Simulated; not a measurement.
# 3 structures of TiH: ranking of polymorphs by energy

Which structure of TiH is lowest? The task is a ranking of polymorphs by energy, for 3 structures of TiH.

All numbers are computed with an electronic-structure code, driven from Python. Level of theory: DFT LDA, plane waves, PAW.

## (1) Starting point

TiH P4_2/mmc: The structure is tetragonal, space group P4_2/mmc (No. 131). Conventional cell: a = 2.947 Å, b = 2.947 Å, c = 4.568 Å, α = 90.00°, β = 90.00°, γ = 90.00°. Around Ti (site symmetry mmm) lie 4 H at 1.86 Å. Around H (site symmetry -4m2) lie 4 Ti at 1.86 Å.

TiH P6_3/mmc: The structure is hexagonal, space group P6_3/mmc (No. 194). Conventional cell: a = 2.878 Å, b = 2.878 Å, c = 5.263 Å, α = 90.00°, β = 90.00°, γ = 120.00°. Ti (site symmetry -3m) has 6 H at 2.12 Å as nearest neighbours. H (site symmetry -6m2) is surrounded by 6 Ti at 2.12 Å.

TiH Fm-3m: Symmetry: Fm-3m, No. 225, cubic system. The conventional cell has a = 4.179 Å, b = 4.179 Å, c = 4.179 Å, α = 90.00°, β = 90.00°, γ = 90.00°. Ti (site symmetry m-3m) is surrounded by 6 H at 2.09 Å. H (site symmetry m-3m) is surrounded by 6 Ti at 2.09 Å.

No structure file is read: the coordinates are typed or built in the script.

## (2) The code

The input, polymorphs.py:

```python
"""Which structure of TiH is lowest in energy, after relaxing cells and atoms."""

import dft
import numpy as np
import spglib

PHASES = {
    "P4_2/mmc": (
        [[2.94749, 0.0, 0.0], [0.0, 2.94749, 0.0], [0.0, 0.0, 4.56814]],
        [
            ("Ti", [0.5, 0.0, 0.5]),
            ("Ti", [0.0, 0.5, 0.0]),
            ("H", [0.0, 0.0, 0.25]),
            ("H", [0.0, 0.0, 0.75]),
        ],
    ),
    "P6_3/mmc": (
        [[2.87758, 0.0, 0.0], [-1.43879, 2.49206, 0.0], [0.0, 0.0, 5.26329]],
        [
            ("Ti", [0.0, 0.0, 0.0]),
            ("Ti", [0.0, 0.0, 0.5]),
            ("H", [2 / 3, 1 / 3, 0.75]),
            ("H", [1 / 3, 2 / 3, 0.25]),
        ],
    ),
    "Fm-3m": (
        [[0.0, 2.0897, 2.0897], [2.0897, 0.0, 2.0897], [2.0897, 2.0897, 0.0]],
        [
            ("Ti", [0.0, 0.0, 0.0]),
            ("H", [0.5, 0.5, 0.5]),
        ],
    ),
}


def build(vectors, sites):
    crystal = dft.Crystal(lattice=dft.Lattice.of(vectors))
    for symbol, position in sites:
        crystal = crystal.atom(symbol, position)
    return crystal


def compute(name, crystal):
    calc = (
        crystal.calculation()
        .functional("lda")
        .basis(520)
        .kpoints(spacing=0.27)
        .occupations("cold", width=0.05)
        .stress()
        .band_table()
    )
    calc = calc.relax(force_tolerance=0.02, cell=True)
    return calc.run()


def pressure_gpa(outcome):
    return float(np.trace(outcome.report["stress_gpa"]) / 3)


def space_group(outcome):
    sites = outcome.report["lattice"]["sites"]
    kinds = sorted({site["symbol"] for site in sites})
    cell = (outcome.lattice.cell_ang, [site["position_frac"] for site in sites], [kinds.index(site["symbol"]) for site in sites])
    return spglib.get_spacegroup(cell, symprec=0.01)


def volume_per_atom(outcome):
    return abs(np.linalg.det(outcome.lattice.cell_ang)) / len(outcome.lattice.sites)

phases = {name: build(*cell) for name, cell in PHASES.items()}

done = {name: compute(name, crystal) for name, crystal in phases.items()}

energy = {name: o.report["energy_sigma0_ev"] / len(o.lattice.sites) for name, o in done.items()}
lowest = min(energy.values())
rows = [(name, len(o.lattice.sites), 1000 * (energy[name] - lowest), pressure_gpa(o), space_group(o), volume_per_atom(o)) for name, o in done.items()]
rows.sort(key=lambda row: row[2])
print("     phase       atoms  dE (meV/atom)     P (GPa)  space group  V (A^3/atom)")
for row in rows:
    print(f"{str(row[0]):>10}  {row[1]:10d}  {row[2]:13.1f}  {row[3]:10.2f}  {str(row[4]):>11}  {row[5]:12.3f}")
print("order:", " < ".join(row[0] for row in rows))
```

## (3) Running it

Run with:

```console
$ python polymorphs.py
```

Output:

```text
     phase       atoms  dE (meV/atom)     P (GPa)  space group  V (A^3/atom)
  P4_2/mmc           4            0.0       -0.01  P4_2/mmc (131)         9.404
     Fm-3m           2           11.5       -0.00  Fm-3m (225)         8.599
  P6_3/mmc           4          191.6        0.00  P6_3/mmc (194)         8.784
order: P4_2/mmc < Fm-3m < P6_3/mmc
```

Wall time 32 s (1 thread of Arm Neoverse V2, shared host); peak memory 0.42 GiB.

## (4) What each run gave

One row for each of the 3 runs:

```tsv
run	system	space group at the end	energy from run 1 (meV/atom)	final volume (Å³/atom)	pressure (GPa)	SCF cycles in all	CPU time (s)
1	TiH (4 atoms)	P4_2/mmc	0.00	9.40	-0.01	25	15
2	TiH (4 atoms)	P6_3/mmc	191.65	8.78	0.00	30	11
3	TiH (2 atoms)	Fm-3m	11.45	8.60	0.00	27	5.2
```

Energies are extrapolated to zero smearing width, as in the script. 

## (5) Path of the relaxation of run 1

The steps of the relaxation:

| step | energy from step 1 (eV/cell) | largest force component (eV/Å) | pressure (GPa) | volume (Å³) |
| --- | --- | --- | --- | --- |
| 1 | 0.0000 | 0.0000 | -6.84 | 39.69 |
| 2 | -0.0310 | 0.0000 | 4.97 | 36.43 |
| 3 | -0.0488 | 0.0000 | -0.30 | 37.70 |
| 4 | -0.0489 | 0.0000 | -0.01 | 37.62 |
| 5 | -0.0486 | 0.0000 | -0.01 | 37.62 |

Step 1 is the start.

|  | before | after | change |
| --- | --- | --- | --- |
| a (Å) | 2.947 | 2.873 | -2.5 % |
| b (Å) | 2.947 | 2.873 | -2.5 % |
| c (Å) | 4.568 | 4.558 | -0.2 % |
| volume (Å³/atom) | 9.92 | 9.40 | -5.2 % |
| shortest distance (Å) | 1.864 | 1.833 | -1.7 % |
| space group (0.01 Å) | P4_2/mmc | P4_2/mmc | same |

Forces and stress were held to the start's 16 operations: a distortion of lower symmetry was not tested.

## (6) Path of the relaxation of run 3

Relaxation path:

| step | energy from step 1 (eV/cell) | largest force component (eV/Å) | pressure (GPa) | volume (Å³) |
| --- | --- | --- | --- | --- |
| 1 | 0.0000 | 0.0000 | -8.64 | 18.25 |
| 2 | -0.0007 | 0.0000 | 10.38 | 16.25 |
| 3 | -0.0297 | 0.0000 | -0.79 | 17.28 |
| 4 | -0.0300 | 0.0000 | -0.06 | 17.20 |
| 5 | -0.0300 | 0.0000 | 0.00 | 17.20 |
| 6 | -0.0298 | 0.0000 | 0.00 | 17.20 |

Step 1 is the start.

Lengths and angles in the start's conventional setting:

|  | before | after | change |
| --- | --- | --- | --- |
| a (Å) | 4.179 | 4.097 | -2.0 % |
| b (Å) | 4.179 | 4.097 | -2.0 % |
| c (Å) | 4.179 | 4.097 | -2.0 % |
| volume (Å³/atom) | 9.13 | 8.60 | -5.8 % |
| shortest distance (Å) | 2.090 | 2.049 | -2.0 % |
| space group (0.01 Å) | Fm-3m | Fm-3m | same |

The run keeps the 48 symmetry operations of the start, so it could not have lowered the symmetry.

## (7) Outcome

```
        quantity             value
   runs compared                 3
          lowest  run 1 (P4_2/mmc)
next above it by     11.5 meV/atom
```

In words: By space group at the end of each run: P4_2/mmc (+0 meV an atom, 9.4 Å³), Fm-3m (+11 meV an atom, 8.6 Å³) and P6_3/mmc (+192 meV an atom, 8.8 Å³). In run 1, over 3 moves the cell shrank by 5.2 % in volume, and the space group stayed P4_2/mmc. In run 3, over 4 moves the cell shrank by 5.8 % in volume, and the space group stayed Fm-3m. For the metals among these phases the mesh is modest: their energies are good to some meV an atom at best. The cells come from databases of deposited and of computed structures, and not all need be stable phases. The ranking holds among these structures alone, at zero temperature; the ground state may be another structure. Differences under a few tens of meV an atom lie within the error of mesh and functional.
